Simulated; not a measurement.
**RuOF (doublet): PBE, r2SCAN, PBE0, B3LYP, wB97M-V, B2PLYP, RPA-PBE over vertical spin and charge gaps, def2-SVP**

Aim: run RuOF (doublet) with these functionals over vertical spin and charge gaps, and hold them against the top wave-function level at the same points.

The runs use an electronic-structure code, Gaussian basis; def2-SVP, all electrons in the functionals, frozen cores in the correlation of double hybrids and RPA.

To be run: PBE, r2SCAN, PBE0, B3LYP, wB97M-V, B2PLYP, RPA-PBE, at charge 0, doublet; charge 0, quartet; charge 1, singlet; charge 1, triplet.

11 further runs of the same task are left out: 6 for a known fault of the program, 5 set aside as unsound or not needed.

## 1. The geometry

The geometry is a PBE0/def2-TZVP stationary point (not a proven minimum). No spin-orbit coupling is included. Elements past krypton take def2 core potentials.

3 atoms, charge 0, spin multiplicity 2.

Atoms are counted from 1 here; the program's logs count them from 0.

Bond lengths: Ru1–O2 1.615 Å, Ru1–F3 1.823 Å. Angles: O2–Ru1–F3 180.0°.

No dispersion term is added; wB97M-V holds VV10 nonlocal correlation. B3LYP takes the VWN-RPA correlation.

The geometry shown and the zero of energy belong to the point charge 0, doublet. The yardstick, UCCSD(T), and other wave-function levels (R restricted, U unrestricted, valence and pair active spaces) come from earlier runs.

## 2. PBE, charge 0, doublet

File in.yaml:

```yaml
crystal:
  periodic: [false, false, false]
  atoms:
    - {symbol: Ru, position_ang: [0.000000, 0.000000, -0.069300]}
    - {symbol: O, position_ang: [0.000000, 0.000000, -1.684400]}
    - {symbol: F, position_ang: [0.000000, 0.000000, 1.753700]}
basis:
  gaussian: {orbitals: def2-SVP}
magnetization: {spin_polarized: true, initial_magnetization: 1}
hamiltonian: {xc: {name: PBE}}
output: {orbitals: {seedname: orbitals}}
```

Run with:

```console
$ dft run in.yaml --threads 1 --pin off --events-out ev --progress --plain --max-ram 4096MiB --backend cpu
```

The program printed, shortened:

```text
Functional definition: PBE
  name "PBE"
  cite "Perdew, Burke & Ernzerhof, Phys. Rev. Lett. 77, 3865 (1996) doi:10.1103/PhysRevLett.77.3865"
  parent pbe
[...]
590 factors; their error is unknown
[...]
mean field -7337.66842654 eV, -269.6543410249 hartree, gradient 7.7e-6 eV, S^2 0.751488; 9 other end points of the search recorded, 0 dependent functions left out
reference -7337.66847601 eV, -269.6543428430 hartree; 17, 16 occupied and 42, 43 virtual orbitals, 590 factors
Total energy: -7337.66847601 eV, -269.6543428430 hartree
```

Wall time 13 s (1 thread of AMD EPYC 7R13, shared host).

From the report: ⟨S²⟩ of the determinant 0.751 (pure doublet: 0.75).

## 3. PBE, charge 0, quartet

in.yaml: that of step 2 with these lines changed.

```diff
@@ -8,3 +8,3 @@
   gaussian: {orbitals: def2-SVP}
-magnetization: {spin_polarized: true, initial_magnetization: 1}
+magnetization: {spin_polarized: true, initial_magnetization: 3}
 hamiltonian: {xc: {name: PBE}}
```

Same command.

The program printed, shortened:

```text
Functional definition: PBE
  name "PBE"
  cite "Perdew, Burke & Ernzerhof, Phys. Rev. Lett. 77, 3865 (1996) doi:10.1103/PhysRevLett.77.3865"
  parent pbe
[...]
590 factors; their error is unknown
[...]
mean field -7336.87872521 eV, -269.6253200365 hartree, gradient 2.3e-6 eV, S^2 3.758231; 13 other end points of the search recorded, 0 dependent functions left out
reference -7336.87877315 eV, -269.6253217981 hartree; 18, 15 occupied and 41, 44 virtual orbitals, 590 factors
Total energy: -7336.87877315 eV, -269.6253217981 hartree
```

Wall time 14 s (1 thread of AMD EPYC 7R13, shared host).

From the report: ⟨S²⟩ of the determinant 3.758 (pure quartet: 3.75).

From charge 0, doublet: +18.2 kcal/mol.

## 4. PBE, charge 1, singlet

in.yaml: that of step 3 with these lines changed.

```diff
@@ -8,3 +8,4 @@
   gaussian: {orbitals: def2-SVP}
-magnetization: {spin_polarized: true, initial_magnetization: 3}
+total_charge: 1
+magnetization: {spin_polarized: true, initial_magnetization: 0}
 hamiltonian: {xc: {name: PBE}}
```

Same command.

The program printed, shortened:

```text
Functional definition: PBE
  name "PBE"
  cite "Perdew, Burke & Ernzerhof, Phys. Rev. Lett. 77, 3865 (1996) doi:10.1103/PhysRevLett.77.3865"
  parent pbe
[...]
590 factors; their error is unknown
[...]
mean field -7328.52244857 eV, -269.3182325341 hartree, gradient 8.4e-6 eV, S^2 0.000000; 10 other end points of the search recorded, 0 dependent functions left out
reference -7328.52250421 eV, -269.3182345786 hartree; 16, 16 occupied and 43, 43 virtual orbitals, 590 factors
Total energy: -7328.52250421 eV, -269.3182345786 hartree
```

Run time: 11 s. Hardware: 1 thread of AMD EPYC 7R13, shared host.

From the report: ⟨S²⟩ of the determinant 0.000 (pure singlet: 0.00).

From charge 0, doublet: +210.9 kcal/mol.

## 5. PBE, charge 1, triplet

in.yaml: that of step 4 with these lines changed.

```diff
@@ -9,3 +9,3 @@
 total_charge: 1
-magnetization: {spin_polarized: true, initial_magnetization: 0}
+magnetization: {spin_polarized: true, initial_magnetization: 2}
 hamiltonian: {xc: {name: PBE}}
```

Launched as before.

The program printed, shortened:

```text
Functional definition: PBE
  name "PBE"
  cite "Perdew, Burke & Ernzerhof, Phys. Rev. Lett. 77, 3865 (1996) doi:10.1103/PhysRevLett.77.3865"
  parent pbe
[...]
590 factors; their error is unknown
[...]
mean field -7327.55960250 eV, -269.2828485937 hartree, gradient 8.5e-7 eV, S^2 2.016248; 10 other end points of the search recorded, 0 dependent functions left out
reference -7327.55965798 eV, -269.2828506326 hartree; 17, 15 occupied and 42, 44 virtual orbitals, 590 factors
Total energy: -7327.55965798 eV, -269.2828506326 hartree
```

Wall time 12 s (1 thread of AMD EPYC 7R13, shared host).

From the report: ⟨S²⟩ of the determinant 2.016 (pure triplet: 2.00).

From charge 0, doublet: +233.1 kcal/mol.

## 6. r2SCAN, charge 0, doublet

in.yaml: that of step 5 with these lines changed.

```diff
@@ -8,5 +8,3 @@
   gaussian: {orbitals: def2-SVP}
-total_charge: 1
-magnetization: {spin_polarized: true, initial_magnetization: 2}
-hamiltonian: {xc: {name: PBE}}
-output: {orbitals: {seedname: orbitals}}
+magnetization: {spin_polarized: true, initial_magnetization: 1}
+hamiltonian: {xc: {name: r2SCAN}}
```

Launched as before.

The program printed, shortened:

```text
Functional definition: r2SCAN
  name "r2SCAN"
  cite "Furness, Kaplan, Ning, Perdew & Sun, J. Phys. Chem. Lett. 11, 8208 (2020) doi:10.1021/acs.jpclett.0c02405"
  cite "Furness, Kaplan, Ning, Perdew & Sun, J. Phys. Chem. Lett. 11, 9248 (2020) doi:10.1021/acs.jpclett.0c03077"
  parent r2scan
[...]
590 factors; their error is unknown
[...]
mean field -7339.99620850 eV, -269.7398854344 hartree, gradient 1.9e-5 eV, S^2 0.985968; 14 other end points of the search recorded, 0 dependent functions left out
reference -7339.99623655 eV, -269.7398864651 hartree; 17, 16 occupied and 42, 43 virtual orbitals, 590 factors
Total energy: -7339.99623655 eV, -269.7398864651 hartree
```

It took 42 s on 1 thread of AMD EPYC 7R13, shared host.

From the report: ⟨S²⟩ of the determinant 0.986 (pure doublet: 0.75).

## 7. r2SCAN, charge 0, quartet

in.yaml: that of step 6 with these lines changed.

```diff
@@ -8,3 +8,4 @@
   gaussian: {orbitals: def2-SVP}
-magnetization: {spin_polarized: true, initial_magnetization: 1}
+magnetization: {spin_polarized: true, initial_magnetization: 3}
 hamiltonian: {xc: {name: r2SCAN}}
+output: {forces: true}
```

Launched as before.

The program printed:

```text
Functional definition: r2SCAN
  name "r2SCAN"
  cite "Furness, Kaplan, Ning, Perdew & Sun, J. Phys. Chem. Lett. 11, 8208 (2020) doi:10.1021/acs.jpclett.0c02405"
  cite "Furness, Kaplan, Ning, Perdew & Sun, J. Phys. Chem. Lett. 11, 9248 (2020) doi:10.1021/acs.jpclett.0c03077"
  parent r2scan
  parameter k0 = 0.174
  parameter k1 = 0.065
  parameter a1 = 4.9479
  exchange = r2scan_x(k0 = k0, k1 = k1, a1 = a1)
  correlation = r2scan_c
590 factors; their error is unknown
mean field evaluation 1: about -7332.5538 eV, gradient 4.2e1 eV
mean field evaluation 2: about -7222.4429 eV, gradient 1.5e2 eV
mean field evaluation 4: about -7337.8090 eV, gradient 2.2e1 eV
mean field evaluation 8: about -7339.6209 eV, gradient 3.6e-1 eV
mean field evaluation 16: about -7339.6043 eV, gradient 1.4e-3 eV
mean field evaluation 32: about -7339.6043 eV, gradient 4.4e-6 eV
mean field evaluation 64: about -7339.5879 eV, gradient 1.9e-6 eV
mean field evaluation 96: about -7339.4247 eV, gradient 5.4e0 eV
mean field -7339.60426236 eV, -269.7254816792 hartree, gradient 3.5e-6 eV, S^2 3.767518; 10 other end points of the search recorded, 0 dependent functions left out
the calculation of the forces begins
reference -7339.60429052 eV, -269.7254827140 hartree; 18, 15 occupied and 41, 44 virtual orbitals, 590 factors
Total energy: -7339.60429052 eV, -269.7254827140 hartree
Atom 0 at     0.000000     0.000000    -0.069300 Å, force     0.000000    -0.000000     3.099916 eV/Å
Atom 1 at     0.000000     0.000000    -1.684400 Å, force    -0.000000     0.000000    -5.075688 eV/Å
Atom 2 at     0.000000     0.000000     1.753700 Å, force    -0.000000     0.000000     1.975771 eV/Å
Dipole moment:     0.000000    -0.000000    -0.046647 e Å
```

Run time: 23 s. Hardware: 1 thread of AMD EPYC 7R13, shared host.

From the report: ⟨S²⟩ of the determinant 3.768 (pure quartet: 3.75).

From charge 0, doublet: +9.0 kcal/mol.

## 8. r2SCAN, charge 1, singlet

in.yaml: that of step 7 with these lines changed.

```diff
@@ -8,4 +8,4 @@
   gaussian: {orbitals: def2-SVP}
-magnetization: {spin_polarized: true, initial_magnetization: 3}
+total_charge: 1
+magnetization: {spin_polarized: true, initial_magnetization: 0}
 hamiltonian: {xc: {name: r2SCAN}}
-output: {forces: true}
```

Same command.

The program printed, shortened:

```text
Functional definition: r2SCAN
  name "r2SCAN"
  cite "Furness, Kaplan, Ning, Perdew & Sun, J. Phys. Chem. Lett. 11, 8208 (2020) doi:10.1021/acs.jpclett.0c02405"
  cite "Furness, Kaplan, Ning, Perdew & Sun, J. Phys. Chem. Lett. 11, 9248 (2020) doi:10.1021/acs.jpclett.0c03077"
  parent r2scan
[...]
590 factors; their error is unknown
[...]
mean field -7330.59683486 eV, -269.3944648241 hartree, gradient 5.2e-6 eV, S^2 0.188338; 15 other end points of the search recorded, 0 dependent functions left out
reference -7330.59686125 eV, -269.3944657939 hartree; 16, 16 occupied and 43, 43 virtual orbitals, 590 factors
Total energy: -7330.59686125 eV, -269.3944657939 hartree
```

Wall time 27 s (1 thread of AMD EPYC 7R13, shared host).

From the report: ⟨S²⟩ of the determinant 0.188 (pure singlet: 0.00).

From charge 0, doublet: +216.8 kcal/mol.

## 9. r2SCAN, charge 1, triplet

in.yaml: that of step 8 with these lines changed.

```diff
@@ -9,3 +9,3 @@
 total_charge: 1
-magnetization: {spin_polarized: true, initial_magnetization: 0}
+magnetization: {spin_polarized: true, initial_magnetization: 2}
 hamiltonian: {xc: {name: r2SCAN}}
```

The command is unchanged.

The program printed, shortened:

```text
Functional definition: r2SCAN
  name "r2SCAN"
  cite "Furness, Kaplan, Ning, Perdew & Sun, J. Phys. Chem. Lett. 11, 8208 (2020) doi:10.1021/acs.jpclett.0c02405"
  cite "Furness, Kaplan, Ning, Perdew & Sun, J. Phys. Chem. Lett. 11, 9248 (2020) doi:10.1021/acs.jpclett.0c03077"
  parent r2scan
[...]
590 factors; their error is unknown
[...]
mean field -7329.96144023 eV, -269.3711145020 hartree, gradient 7.6e-6 eV, S^2 2.037167; 11 other end points of the search recorded, 0 dependent functions left out
reference -7329.96146626 eV, -269.3711154586 hartree; 17, 15 occupied and 42, 44 virtual orbitals, 590 factors
Total energy: -7329.96146626 eV, -269.3711154586 hartree
```

It took 29 s on 1 thread of AMD EPYC 7R13, shared host.

From the report: ⟨S²⟩ of the determinant 2.037 (pure triplet: 2.00).

From charge 0, doublet: +231.4 kcal/mol.

## 10. PBE0, charge 0, doublet

in.yaml: that of step 9 with these lines changed.

```diff
@@ -8,4 +8,4 @@
   gaussian: {orbitals: def2-SVP}
-total_charge: 1
-magnetization: {spin_polarized: true, initial_magnetization: 2}
-hamiltonian: {xc: {name: r2SCAN}}
+magnetization: {spin_polarized: true, initial_magnetization: 1}
+hamiltonian: {xc: {name: PBE0}}
+output: {orbitals: {seedname: orbitals}}
```

Same command.

The program printed, shortened:

```text
Functional definition: PBE0
  name "PBE0"
  cite "Adamo & Barone, J. Chem. Phys. 110, 6158 (1999) doi:10.1063/1.478522"
  cite "Perdew, Burke & Ernzerhof, Phys. Rev. Lett. 77, 3865 (1996) doi:10.1103/PhysRevLett.77.3865"
  parent pbe
[...]
588 factors; integrals over basis functions are off by at most 1.3e-3 eV
[...]
mean field -7335.58691300 eV, -269.5778468134 hartree, gradient 2.6e-6 eV, S^2 0.752511; 2 other end points of the search recorded, 0 dependent functions left out
reference -7335.58695112 eV, -269.5778482142 hartree; 17, 16 occupied and 42, 43 virtual orbitals, 588 factors
Total energy: -7335.58695112 eV, -269.5778482142 hartree
```

Run time: 4.7 s. Hardware: 1 thread of AMD EPYC 7R13, shared host.

From the report: ⟨S²⟩ of the determinant 0.753 (pure doublet: 0.75).

## 11. PBE0, charge 0, quartet

in.yaml: that of step 10 with these lines changed.

```diff
@@ -8,4 +8,4 @@
   gaussian: {orbitals: def2-SVP}
-magnetization: {spin_polarized: true, initial_magnetization: 1}
+magnetization: {spin_polarized: true, initial_magnetization: 3}
 hamiltonian: {xc: {name: PBE0}}
-output: {orbitals: {seedname: orbitals}}
+output: {forces: true, orbitals: {seedname: orbitals}}
```

Launched as before.

The program printed:

```text
Functional definition: PBE0
  name "PBE0"
  cite "Adamo & Barone, J. Chem. Phys. 110, 6158 (1999) doi:10.1063/1.478522"
  cite "Perdew, Burke & Ernzerhof, Phys. Rev. Lett. 77, 3865 (1996) doi:10.1103/PhysRevLett.77.3865"
  parent pbe
  parameter a = 0.25
  parameter kappa = 0.804
  parameter beta = 0.06672455060314922
  exchange = (1 - a)*pbe_x(kappa = kappa, mu = beta*pi^2/3) + a*exact_x
  correlation = pbe_c(beta = beta)
588 factors; integrals over basis functions are off by at most 1.3e-3 eV
mean field evaluation 1: about -7329.0754 eV, gradient 3.9e1 eV
mean field evaluation 2: about -7275.9947 eV, gradient 1.2e2 eV
mean field evaluation 4: about -7333.8929 eV, gradient 1.0e1 eV
mean field evaluation 8: about -7334.3551 eV, gradient 4.4e-1 eV
mean field evaluation 16: about -7334.3569 eV, gradient 5.0e-3 eV
mean field evaluation 32: about -7335.1507 eV, gradient 6.1e-3 eV
mean field evaluation 64: about -7334.4297 eV, gradient 8.4e-1 eV
mean field evaluation 96: about -7335.0874 eV, gradient 2.7e0 eV
mean field -7335.15072845 eV, -269.5618173267 hartree, gradient 3.8e-6 eV, S^2 3.771525; 7 other end points of the search recorded, 0 dependent functions left out
the calculation of the forces begins
reference -7335.15076557 eV, -269.5618186908 hartree; 18, 15 occupied and 41, 44 virtual orbitals, 588 factors
Total energy: -7335.15076557 eV, -269.5618186908 hartree
Atom 0 at     0.000000     0.000000    -0.069300 Å, force    -0.000000    -0.000000     2.513490 eV/Å
Atom 1 at     0.000000     0.000000    -1.684400 Å, force     0.000000     0.000000    -4.383169 eV/Å
Atom 2 at     0.000000     0.000000     1.753700 Å, force     0.000000     0.000000     1.869679 eV/Å
Dipole moment:     0.000000    -0.000000    -0.057259 e Å
```

It took 14 s on 1 thread of AMD EPYC 7R13, shared host.

From the report: ⟨S²⟩ of the determinant 3.772 (pure quartet: 3.75).

From charge 0, doublet: +10.1 kcal/mol.

[end of part 1 of 3]
